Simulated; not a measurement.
**C₃H₉InO₃: a spread of methods and bases**

Aim: run C₃H₉InO₃ under a spread of inputs, and see what each costs and gives.

Method: the settings change from run to run; program: unnamed code, Gaussian basis.

## 1. The molecule

The structure was relaxed beforehand with PBE0-D4 in a triple-zeta def2 set. In takes a core potential in def2 sets; no spin-orbit term is included.

SMILES `C[O][In]([O]C)[O]C`, 16 atoms, charge 0, spin multiplicity 1.

Atoms are counted from 1 here; the program's logs count them from 0.

Bond lengths: C1–O2 1.408 Å, C1–H8 1.097 Å, C1–H9 1.095 Å, C1–H10 1.097 Å, O2–In3 1.972 Å, In3–O4 1.972 Å, In3–O6 1.972 Å, O4–C5 1.408 Å, C5–H11 1.097 Å, C5–H12 1.095 Å, C5–H13 1.097 Å, O6–C7 1.408 Å, C7–H14 1.097 Å, C7–H15 1.097 Å, C7–H16 1.095 Å. Angles: O2–C1–H8 112.7°, O2–C1–H9 108.0°, O2–C1–H10 112.8°, H8–C1–H9 107.7°, H8–C1–H10 107.7°, H9–C1–H10 107.7°, C1–O2–In3 121.9°, O2–In3–O4 120.0°, O2–In3–O6 120.0°, O4–In3–O6 119.9°, In3–O4–C5 121.9°, O4–C5–H11 112.7°, O4–C5–H12 108.0°, O4–C5–H13 112.8°, H11–C5–H12 107.7°, H11–C5–H13 107.7°, H12–C5–H13 107.7°, In3–O6–C7 121.8° and more.

Geometry (Å):

```mol
C3H9InO3
  3D, bonds by distance, orders not assigned

 16 15  0  0  0  0  0  0  0  0999 V2000
    2.0192   -0.3793    2.1408 C   0  0
    1.7664   -0.4440    0.7576 O   0  0
    0.0008   -0.0000    0.0006 In  0  0
   -0.2950   -0.1113   -1.9455 O   0  0
    0.7258   -0.5048   -2.8314 C   0  0
   -1.4700    0.5579    1.1893 O   0  0
   -2.7452    0.8839    0.6904 C   0  0
    1.3916   -1.0691    2.7192 H   0  0
    3.0643   -0.6608    2.3068 H   0  0
    1.8752    0.6277    2.5522 H   0  0
    1.0870   -1.5225   -2.6370 H   0  0
    0.3180   -0.4842   -3.8474 H   0  0
    1.5925    0.1677   -2.8057 H   0  0
   -2.7248    1.7328   -0.0046 H   0  0
   -3.2271    0.0429    0.1759 H   0  0
   -3.3788    1.1629    1.5388 H   0  0
  1  2  8  0
  2  3  8  0
  3  4  8  0
  4  5  8  0
  3  6  8  0
  6  7  8  0
  1  8  8  0
  1  9  8  0
  1 10  8  0
  5 11  8  0
  5 12  8  0
  5 13  8  0
  7 14  8  0
  7 15  8  0
  7 16  8  0
M  END
```

## 2. B2GP-PLYP/def2-SVPD

This run has density fitting with def2-universal-jkfit, a grid of angular degree 47.

Input file in.yaml:

```yaml
crystal:
  periodic: [false, false, false]
  atoms:
    - {symbol: C, position_ang: [2.019199, -0.379292, 2.140849]}
    - {symbol: O, position_ang: [1.766378, -0.444029, 0.757592]}
    - {symbol: In, position_ang: [0.000813, -0.000025, 0.000615]}
    - {symbol: O, position_ang: [-0.294957, -0.111330, -1.945550]}
    - {symbol: C, position_ang: [0.725814, -0.504753, -2.831364]}
    - {symbol: O, position_ang: [-1.470003, 0.557892, 1.189326]}
    - {symbol: C, position_ang: [-2.745234, 0.883925, 0.690368]}
    - {symbol: H, position_ang: [1.391601, -1.069062, 2.719184]}
    - {symbol: H, position_ang: [3.064316, -0.660792, 2.306805]}
    - {symbol: H, position_ang: [1.875171, 0.627747, 2.552193]}
    - {symbol: H, position_ang: [1.087048, -1.522515, -2.637047]}
    - {symbol: H, position_ang: [0.318006, -0.484152, -3.847369]}
    - {symbol: H, position_ang: [1.592539, 0.167706, -2.805692]}
    - {symbol: H, position_ang: [-2.724760, 1.732845, -0.004617]}
    - {symbol: H, position_ang: [-3.227104, 0.042923, 0.175926]}
    - {symbol: H, position_ang: [-3.378825, 1.162904, 1.538760]}
basis:
  gaussian: {orbitals: def2-SVPD, fitting: {mean_field: def2-universal-jkfit}, final_grid: {core_spheres: 20, valence_spheres: 16, degree: 47}}
hamiltonian: {xc: {name: B2GP-PLYP}}
output: {forces: true}
```

Run with:

```
$ dft run in.yaml --threads 2 --pin off --events-out ev --progress --plain --max-ram 20480MiB --backend cpu
```

Log:

```text
Functional definition: B2GP-PLYP
  name "B2GP-PLYP"
  cite "Karton, Tarnopolsky, Lamère, Schatz & Martin, J. Phys. Chem. A 112, 12868 (2008) doi:10.1021/jp801805p"
  cite "Becke, Phys. Rev. A 38, 3098 (1988) doi:10.1103/PhysRevA.38.3098"
  cite "Lee, Yang & Parr, Phys. Rev. B 37, 785 (1988) doi:10.1103/PhysRevB.37.785"
  parameter a = 0.65
  parameter c = 0.36
  exchange = (1 - a)*b88_x + a*exact_x
  correlation = (1 - c)*lyp_c + c*(mp2_os + mp2_ss)
836 factors; integrals over basis functions are off by at most 2.5e-1 eV
mean field evaluation 1: about -14523.5586 eV, gradient 6.8e1 eV
mean field evaluation 2: about -14523.5597 eV, gradient 6.8e1 eV
mean field evaluation 4: about -14532.5524 eV, gradient 5.8e0 eV
mean field evaluation 8: about -14532.6199 eV, gradient 4.5e-2 eV
mean field evaluation 16: about -14532.6199 eV, gradient 4.6e-6 eV
mean field -14532.61992390 eV, -534.0639316399 hartree, gradient 4.6e-6 eV, S^2 0.000000; 0 other end points of the search recorded, 0 dependent functions left out
10 core orbitals not correlated: weight in the atoms' cores, before any rotation towards them, 1.000 or more for the frozen orbitals, at most 0.000 for the correlated occupied ones
reference -14532.62009595 eV, -534.0639379626 hartree; 26, 26 occupied and 197, 197 virtual orbitals, 836 factors
second order -36.22486083 eV of doubles, -0.00000000 eV of singles
the calculation of the forces begins
Total energy: -14545.66104585 eV, -534.5431840318 hartree
Atom 0 at     2.019199    -0.379292     2.140849 Å, force     0.171507    -0.032101     0.189668 eV/Å
Atom 1 at     1.766378    -0.444029     0.757592 Å, force     0.355181    -0.104632     0.001991 eV/Å
Atom 2 at     0.000813    -0.000025     0.000615 Å, force    -0.000576     0.000092     0.000197 eV/Å
Atom 3 at    -0.294957    -0.111330    -1.945550 Å, force    -0.184447     0.021858    -0.320331 eV/Å
Atom 4 at     0.725814    -0.504753    -2.831364 Å, force     0.068083    -0.045279    -0.243683 eV/Å
Atom 5 at    -1.470003     0.557892     1.189326 Å, force    -0.169823     0.082967     0.318382 eV/Å
Atom 6 at    -2.745234     0.883925     0.690368 Å, force    -0.240086     0.076094     0.054120 eV/Å
Atom 7 at     1.391601    -1.069062     2.719184 Å, force    -0.084445    -0.081201     0.038655 eV/Å
Atom 8 at     3.064316    -0.660792     2.306805 Å, force     0.104385    -0.026452     0.032962 eV/Å
Atom 9 at     1.875171     0.627747     2.552193 Å, force    -0.027593     0.119704     0.018867 eV/Å
Atom 10 at     1.087048    -1.522515    -2.637047 Å, force     0.023598    -0.112637     0.046684 eV/Å
Atom 11 at     0.318006    -0.484152    -3.847369 Å, force    -0.027592    -0.002768    -0.110176 eV/Å
Atom 12 at     1.592539     0.167706    -2.805692 Å, force     0.083655     0.088154     0.026827 eV/Å
Atom 13 at    -2.724760     1.732845    -0.004617 Å, force     0.032332     0.092520    -0.076094 eV/Å
Atom 14 at    -3.227104     0.042923     0.175926 Å, force    -0.027124    -0.107424    -0.054480 eV/Å
Atom 15 at    -3.378825     1.162904     1.538760 Å, force    -0.077056     0.031106     0.076412 eV/Å
Dipole moment:     0.000406    -0.001266    -0.000107 e Å
```

Wall time 34 s (2 threads of AMD EPYC 7R13, shared host); peak memory 0.72 GiB.

Largest force 0.370 eV/Å, dipole 0.01 D.

## 3. CAM-B3LYP/def2-TZVPP

Options: atoms shaken by 0.03 Å, D4 dispersion.

Input file in.yaml:

```yaml
crystal:
  periodic: [false, false, false]
  atoms:
    - {symbol: C, position_ang: [2.087013, -0.386257, 2.156179]}
    - {symbol: O, position_ang: [1.796846, -0.449129, 0.808799]}
    - {symbol: In, position_ang: [-0.011402, -0.046464, 0.033902]}
    - {symbol: O, position_ang: [-0.266285, -0.162351, -1.973742]}
    - {symbol: C, position_ang: [0.764346, -0.513315, -2.871971]}
    - {symbol: O, position_ang: [-1.489881, 0.560397, 1.167001]}
    - {symbol: C, position_ang: [-2.721480, 0.869469, 0.658949]}
    - {symbol: H, position_ang: [1.373810, -1.036753, 2.707104]}
    - {symbol: H, position_ang: [3.085521, -0.661765, 2.356340]}
    - {symbol: H, position_ang: [1.874175, 0.622589, 2.545036]}
    - {symbol: H, position_ang: [1.045312, -1.510314, -2.631690]}
    - {symbol: H, position_ang: [0.296251, -0.557323, -3.850451]}
    - {symbol: H, position_ang: [1.569602, 0.182726, -2.814114]}
    - {symbol: H, position_ang: [-2.773046, 1.716108, 0.032017]}
    - {symbol: H, position_ang: [-3.221026, 0.065420, 0.177835]}
    - {symbol: H, position_ang: [-3.383758, 1.119402, 1.553877]}
basis:
  gaussian: {orbitals: def2-TZVPP}
hamiltonian: {xc: {name: CAM-B3LYP}, dispersion: d4}
output: {forces: true}
```

Run with:

```
$ dft run in.yaml --threads 2 --pin off --events-out ev --progress --plain --max-ram 20480MiB --backend cuda --devices 0, --max-vram 18GiB
```

Log:

```text
Functional definition: CAM-B3LYP
  name "CAM-B3LYP"
  cite "Yanai, Tew & Handy, Chem. Phys. Lett. 393, 51 (2004) doi:10.1016/j.cplett.2004.06.011"
  cite "Iikura, Tsuneda, Yanai & Hirao, J. Chem. Phys. 115, 3540 (2001) doi:10.1063/1.1383587"
  cite "Becke, Phys. Rev. A 38, 3098 (1988) doi:10.1103/PhysRevA.38.3098"
  cite "Lee, Yang & Parr, Phys. Rev. B 37, 785 (1988) doi:10.1103/PhysRevB.37.785"
  cite "Vosko, Wilk & Nusair, Can. J. Phys. 58, 1200 (1980) doi:10.1139/p80-159"
  parameter alpha = 0.19
  parameter beta = 0.46
  parameter omega = 0.33/bohr
  parameter ac = 0.81
  # Exact exchange under (alpha + beta erf(omega r))/r, Becke's under what is left of 1/r.
  exchange = (1 - alpha - beta)*b88_x + beta*b88_x_sr(omega) + alpha*exact_x + beta*exact_x_lr(omega)
  correlation = (1 - ac)*vwn5_c + ac*lyp_c
1989 factors; their error is unknown
514 factors; integrals over basis functions are off by at most 9.5e-6 eV
mean field evaluation 1: about -14556.4843 eV, gradient 9.1e1 eV
mean field evaluation 2: about -14538.2936 eV, gradient 1.4e2 eV
mean field evaluation 4: about -14571.8263 eV, gradient 5.0e0 eV
mean field evaluation 8: about -14571.8739 eV, gradient 1.4e-1 eV
mean field evaluation 16: about -14571.8938 eV, gradient 8.0e-4 eV
mean field -14571.89377729 eV, -535.5072191309 hartree, gradient 1.9e-5 eV, S^2 0.000000; 0 other end points of the search recorded, 0 dependent functions left out
the calculation of the forces begins
reference -14571.89396956 eV, -535.5072261967 hartree; 36, 36 occupied and 326, 326 virtual orbitals, 1989 factors
Total energy: -14572.15447605 eV, -535.5167996336 hartree
Atom 0 at     2.087013    -0.386257     2.156179 Å, force    -2.620598     0.555281     1.014686 eV/Å
Atom 1 at     1.796846    -0.449129     0.808799 Å, force    -0.491376    -0.003836    -1.740082 eV/Å
Atom 2 at    -0.011402    -0.046464     0.033902 Å, force     0.819741    -0.175755    -0.902838 eV/Å
Atom 3 at    -0.266285    -0.162351    -1.973742 Å, force    -0.393448     0.511363     1.419198 eV/Å
Atom 4 at     0.764346    -0.513315    -2.871971 Å, force    -1.501042    -0.251171     0.416570 eV/Å
Atom 5 at    -1.489881     0.560397     1.167001 Å, force     1.396506    -0.310965     0.226507 eV/Å
Atom 6 at    -2.721480     0.869469     0.658949 Å, force    -2.129376     0.363145     2.436197 eV/Å
Atom 7 at     1.373810    -1.036753     2.707104 Å, force     0.704004     0.046728     0.136087 eV/Å
Atom 8 at     3.085521    -0.661765     2.356340 Å, force     1.185775    -0.357571     0.143994 eV/Å
Atom 9 at     1.874175     0.622589     2.545036 Å, force     0.458346    -0.107315     0.128972 eV/Å
Atom 10 at     1.045312    -1.510314    -2.631690 Å, force     0.960986    -0.860997    -0.046692 eV/Å
Atom 11 at     0.296251    -0.557323    -3.850451 Å, force     0.244357     0.292326    -0.353223 eV/Å
Atom 12 at     1.569602     0.182726    -2.814114 Å, force     0.804345     0.340369    -0.289061 eV/Å
Atom 13 at    -2.773046     1.716108     0.032017 Å, force     0.288760     1.111411    -0.941256 eV/Å
Atom 14 at    -3.221026     0.065420     0.177835 Å, force    -0.335226    -0.958237    -0.666824 eV/Å
Atom 15 at    -3.383758     1.119402     1.553877 Å, force     0.608244    -0.194775    -0.982236 eV/Å
Dipole moment:    -0.019361    -0.031076     0.000609 e Å
```

Wall time 3.2 s (1 × H100 (card shared with other runs) with 2 threads of AMD EPYC 7R13, shared host); peak host memory 0.96 GiB.

Largest force 3.256 eV/Å, dipole 0.18 D.

## 4. PBEsol/def2-TZVPD

Set apart from the defaults: finite nuclei, D3(BJ) with three-body dispersion, high accuracy.

Input file in.yaml:

```yaml
crystal:
  periodic: [false, false, false]
  atoms:
    - {symbol: C, position_ang: [2.019199, -0.379292, 2.140849]}
    - {symbol: O, position_ang: [1.766378, -0.444029, 0.757592]}
    - {symbol: In, position_ang: [0.000813, -0.000025, 0.000615]}
    - {symbol: O, position_ang: [-0.294957, -0.111330, -1.945550]}
    - {symbol: C, position_ang: [0.725814, -0.504753, -2.831364]}
    - {symbol: O, position_ang: [-1.470003, 0.557892, 1.189326]}
    - {symbol: C, position_ang: [-2.745234, 0.883925, 0.690368]}
    - {symbol: H, position_ang: [1.391601, -1.069062, 2.719184]}
    - {symbol: H, position_ang: [3.064316, -0.660792, 2.306805]}
    - {symbol: H, position_ang: [1.875171, 0.627747, 2.552193]}
    - {symbol: H, position_ang: [1.087048, -1.522515, -2.637047]}
    - {symbol: H, position_ang: [0.318006, -0.484152, -3.847369]}
    - {symbol: H, position_ang: [1.592539, 0.167706, -2.805692]}
    - {symbol: H, position_ang: [-2.724760, 1.732845, -0.004617]}
    - {symbol: H, position_ang: [-3.227104, 0.042923, 0.175926]}
    - {symbol: H, position_ang: [-3.378825, 1.162904, 1.538760]}
basis:
  gaussian: {orbitals: def2-TZVPD, nuclear_model: gaussian}
hamiltonian: {xc: {name: PBEsol}, dispersion: d3bjatm}
accuracy: high
output: {forces: true}
```

Launched as before.

Log:

```text
Functional definition: PBEsol
  name "PBEsol"
  cite "Perdew et al., Phys. Rev. Lett. 100, 136406 (2008) doi:10.1103/PhysRevLett.100.136406"
  cite "Perdew, Burke & Ernzerhof, Phys. Rev. Lett. 77, 3865 (1996) doi:10.1103/PhysRevLett.77.3865"
  parent pbesol
  exchange = pbesol_x
  correlation = pbesol_c
6386 factors; integrals over basis functions are off by at most 5.7e-8 eV
mean field evaluation 1: about -14497.8248 eV, gradient 1.2e2 eV
mean field evaluation 2: about -14330.6275 eV, gradient 2.7e2 eV
mean field evaluation 4: about -14523.4248 eV, gradient 2.9e1 eV
mean field evaluation 8: about -14524.9988 eV, gradient 1.1e0 eV
mean field evaluation 16: about -14525.0018 eV, gradient 3.9e-4 eV
mean field -14525.00184620 eV, -533.7839724480 hartree, gradient 4.0e-8 eV, S^2 0.000000; 0 other end points of the search recorded, 0 dependent functions left out
the calculation of the forces begins
reference -14525.00185326 eV, -533.7839727075 hartree; 36, 36 occupied and 332, 332 virtual orbitals, 6386 factors
Total energy: -14525.12920806 eV, -533.7886529102 hartree
Atom 0 at     2.019199    -0.379292     2.140849 Å, force    -0.138927     0.034109    -0.056689 eV/Å
Atom 1 at     1.766378    -0.444029     0.757592 Å, force     0.247623    -0.095637    -0.231249 eV/Å
Atom 2 at     0.000813    -0.000025     0.000615 Å, force    -0.000605    -0.000721     0.000199 eV/Å
Atom 3 at    -0.294957    -0.111330    -1.945550 Å, force    -0.322525     0.084527    -0.112447 eV/Å
Atom 4 at     0.725814    -0.504753    -2.831364 Å, force     0.025505     0.007678     0.152244 eV/Å
Atom 5 at    -1.470003     0.557892     1.189326 Å, force     0.076058     0.013212     0.343690 eV/Å
Atom 6 at    -2.745234     0.883925     0.690368 Å, force     0.113058    -0.043989    -0.095088 eV/Å
Atom 7 at     1.391601    -1.069062     2.719184 Å, force    -0.181360    -0.215260     0.195653 eV/Å
Atom 8 at     3.064316    -0.660792     2.306805 Å, force     0.340281    -0.094329     0.026540 eV/Å
Atom 9 at     1.875171     0.627747     2.552193 Å, force    -0.031612     0.309692     0.144159 eV/Å
Atom 10 at     1.087048    -1.522515    -2.637047 Å, force     0.119233    -0.319422     0.040810 eV/Å
Atom 11 at     0.318006    -0.484152    -3.847369 Å, force    -0.156156     0.014888    -0.318532 eV/Å
Atom 12 at     1.592539     0.167706    -2.805692 Å, force     0.275842     0.204242    -0.011477 eV/Å
Atom 13 at    -2.724760     1.732845    -0.004617 Å, force    -0.013852     0.269137    -0.212368 eV/Å
Atom 14 at    -3.227104     0.042923     0.175926 Å, force    -0.169098    -0.253771    -0.156358 eV/Å
Atom 15 at    -3.378825     1.162904     1.538760 Å, force    -0.183464     0.085643     0.290913 eV/Å
Dipole moment:     0.000355    -0.000946    -0.000094 e Å
```

It took 11 s on 1 × H100 (card shared with other runs) with 2 threads of AMD EPYC 7R13, shared host; peak host memory 1.6 GiB.

Largest force 0.355 eV/Å, dipole 0.00 D.

## 5. B3LYP5/ANO-RCC-VTZP

This run has a grid of angular degree 23, a point charge of 2.00 e beside it.

Edit in.yaml of step 4 so:

```diff
@@ -20,5 +20,3 @@
 basis:
-  gaussian: {orbitals: def2-TZVPD, nuclear_model: gaussian}
-hamiltonian: {xc: {name: PBEsol}, dispersion: d3bjatm}
-accuracy: high
-output: {forces: true}
+  gaussian: {orbitals: ANO-RCC-VTZP, final_grid: {core_spheres: 8, valence_spheres: 7, degree: 23}, point_charges: [{charge: 2.00, position_ang: [7.225, -0.171, -0.834]}]}
+hamiltonian: {xc: {name: B3LYP5}}
```

The command is unchanged.

Log:

```text
Functional definition: B3LYP5
  name "B3LYP5"
  cite "Stephens, Devlin, Chabalowski & Frisch, J. Phys. Chem. 98, 11623 (1994) doi:10.1021/j100096a001"
  cite "Becke, Phys. Rev. A 38, 3098 (1988) doi:10.1103/PhysRevA.38.3098"
  cite "Lee, Yang & Parr, Phys. Rev. B 37, 785 (1988) doi:10.1103/PhysRevB.37.785"
  cite "Vosko, Wilk & Nusair, Can. J. Phys. 58, 1200 (1980) doi:10.1139/p80-159"
  parameter a0 = 0.2
  parameter ax = 0.72
  parameter ac = 0.81
  exchange = (1 - a0 - ax)*slater_x + ax*b88_x + a0*exact_x
  correlation = (1 - ac)*vwn5_c + ac*lyp_c
2547 factors; their error is unknown
mean field evaluation 1: about -169407.2905 eV, gradient 1.0e2 eV
mean field evaluation 2: about -169301.6291 eV, gradient 2.2e2 eV
mean field evaluation 4: about -169427.8955 eV, gradient 1.9e1 eV
mean field evaluation 8: about -169428.5197 eV, gradient 2.3e-1 eV
mean field evaluation 16: about -169428.5998 eV, gradient 1.7e-3 eV
mean field -169428.59977733 eV, -6226.3861989872 hartree, gradient 5.4e-5 eV, S^2 0.000000; 0 other end points of the search recorded, 0 dependent functions left out
reference -169428.60027239 eV, -6226.3862171802 hartree; 50, 50 occupied and 324, 324 virtual orbitals, 2547 factors
Total energy: -169428.60027239 eV, -6226.3862171802 hartree
Relativity: scalar
```

Wall time 5 s (1 × H100 (card shared with other runs) with 2 threads of AMD EPYC 7R13, shared host); peak host memory 1.1 GiB.

## 6. PBEsol/def2-mTZVP

Options: unrestricted orbitals.

Edit in.yaml of step 5 so:

```diff
@@ -20,3 +20,4 @@
 basis:
-  gaussian: {orbitals: ANO-RCC-VTZP, final_grid: {core_spheres: 8, valence_spheres: 7, degree: 23}, point_charges: [{charge: 2.00, position_ang: [7.225, -0.171, -0.834]}]}
-hamiltonian: {xc: {name: B3LYP5}}
+  gaussian: {orbitals: def2-mTZVP}
+magnetization: {spin_polarized: true, initial_magnetization: 0}
+hamiltonian: {xc: {name: PBEsol}}
```

Run with:

```
$ dft run in.yaml --threads 2 --pin off --events-out ev --progress --plain --max-ram 20480MiB --backend cpu
```

Log:

```text
Functional definition: PBEsol
  name "PBEsol"
  cite "Perdew et al., Phys. Rev. Lett. 100, 136406 (2008) doi:10.1103/PhysRevLett.100.136406"
  cite "Perdew, Burke & Ernzerhof, Phys. Rev. Lett. 77, 3865 (1996) doi:10.1103/PhysRevLett.77.3865"
  parent pbesol
  exchange = pbesol_x
  correlation = pbesol_c
1768 factors; their error is unknown
mean field evaluation 1: about -14497.7555 eV, gradient 8.1e1 eV
mean field evaluation 2: about -14377.6956 eV, gradient 1.8e2 eV
mean field evaluation 4: about -14523.3811 eV, gradient 1.5e1 eV
mean field evaluation 8: about -14524.2207 eV, gradient 2.8e-1 eV
mean field evaluation 16: about -14524.1303 eV, gradient 1.0e-3 eV
mean field -14524.13025042 eV, -533.7519418938 hartree, gradient 7.1e-6 eV, S^2 0.000000; 0 other end points of the search recorded, 0 dependent functions left out
reference -14524.13032686 eV, -533.7519447029 hartree; 36, 36 occupied and 156, 156 virtual orbitals, 1768 factors
Total energy: -14524.13032686 eV, -533.7519447029 hartree
```

It took 6 s on 2 threads of AMD EPYC 7R13, shared host; peak memory 0.37 GiB.

⟨S²⟩ 0.000.

## 7. B3LYP5/def2-TZVPD

This run has coordinates scaled by 1.05, a grid of angular degree 47.

Input file in.yaml:

```yaml
crystal:
  periodic: [false, false, false]
  atoms:
    - {symbol: C, position_ang: [2.120159, -0.398256, 2.247892]}
    - {symbol: O, position_ang: [1.854697, -0.466230, 0.795472]}
    - {symbol: In, position_ang: [0.000853, -0.000027, 0.000645]}
    - {symbol: O, position_ang: [-0.309705, -0.116897, -2.042827]}
    - {symbol: C, position_ang: [0.762104, -0.529991, -2.972932]}
    - {symbol: O, position_ang: [-1.543503, 0.585786, 1.248793]}
    - {symbol: C, position_ang: [-2.882496, 0.928121, 0.724887]}
    - {symbol: H, position_ang: [1.461181, -1.122515, 2.855143]}
    - {symbol: H, position_ang: [3.217532, -0.693832, 2.422145]}
    - {symbol: H, position_ang: [1.968929, 0.659134, 2.679803]}
    - {symbol: H, position_ang: [1.141400, -1.598641, -2.768900]}
    - {symbol: H, position_ang: [0.333906, -0.508360, -4.039738]}
    - {symbol: H, position_ang: [1.672166, 0.176091, -2.945977]}
    - {symbol: H, position_ang: [-2.860998, 1.819487, -0.004848]}
    - {symbol: H, position_ang: [-3.388460, 0.045069, 0.184723]}
    - {symbol: H, position_ang: [-3.547767, 1.221049, 1.615698]}
basis:
  gaussian: {orbitals: def2-TZVPD, final_grid: {core_spheres: 20, valence_spheres: 16, degree: 47}}
hamiltonian: {xc: {name: B3LYP5}}
```

Run with:

```
$ dft run in.yaml --threads 2 --pin off --events-out ev --progress --plain --max-ram 20480MiB --backend cuda --devices 0, --max-vram 18GiB
```

Log:

```text
Functional definition: B3LYP5
  name "B3LYP5"
  cite "Stephens, Devlin, Chabalowski & Frisch, J. Phys. Chem. 98, 11623 (1994) doi:10.1021/j100096a001"
  cite "Becke, Phys. Rev. A 38, 3098 (1988) doi:10.1103/PhysRevA.38.3098"
  cite "Lee, Yang & Parr, Phys. Rev. B 37, 785 (1988) doi:10.1103/PhysRevB.37.785"
  cite "Vosko, Wilk & Nusair, Can. J. Phys. 58, 1200 (1980) doi:10.1139/p80-159"
  parameter a0 = 0.2
  parameter ax = 0.72
  parameter ac = 0.81
  exchange = (1 - a0 - ax)*slater_x + ax*b88_x + a0*exact_x
  correlation = (1 - ac)*vwn5_c + ac*lyp_c
2039 factors; their error is unknown
mean field evaluation 1: about -14550.1261 eV, gradient 1.0e2 eV
mean field evaluation 2: about -14466.9706 eV, gradient 2.2e2 eV
mean field evaluation 4: about -14570.2399 eV, gradient 1.5e1 eV
mean field evaluation 8: about -14570.6653 eV, gradient 1.8e-1 eV
mean field evaluation 16: about -14570.6687 eV, gradient 3.2e-4 eV
mean field -14570.66865471 eV, -535.4621967065 hartree, gradient 6.7e-5 eV, S^2 0.000000; 0 other end points of the search recorded, 0 dependent functions left out
reference -14570.66903545 eV, -535.4622106987 hartree; 36, 36 occupied and 332, 332 virtual orbitals, 2039 factors
Total energy: -14570.66903545 eV, -535.4622106987 hartree
```

Wall time 2.1 s (1 × H100 (card shared with other runs) with 2 threads of AMD EPYC 7R13, shared host); peak host memory 0.92 GiB.

(Part 1 of 2 ends here.)
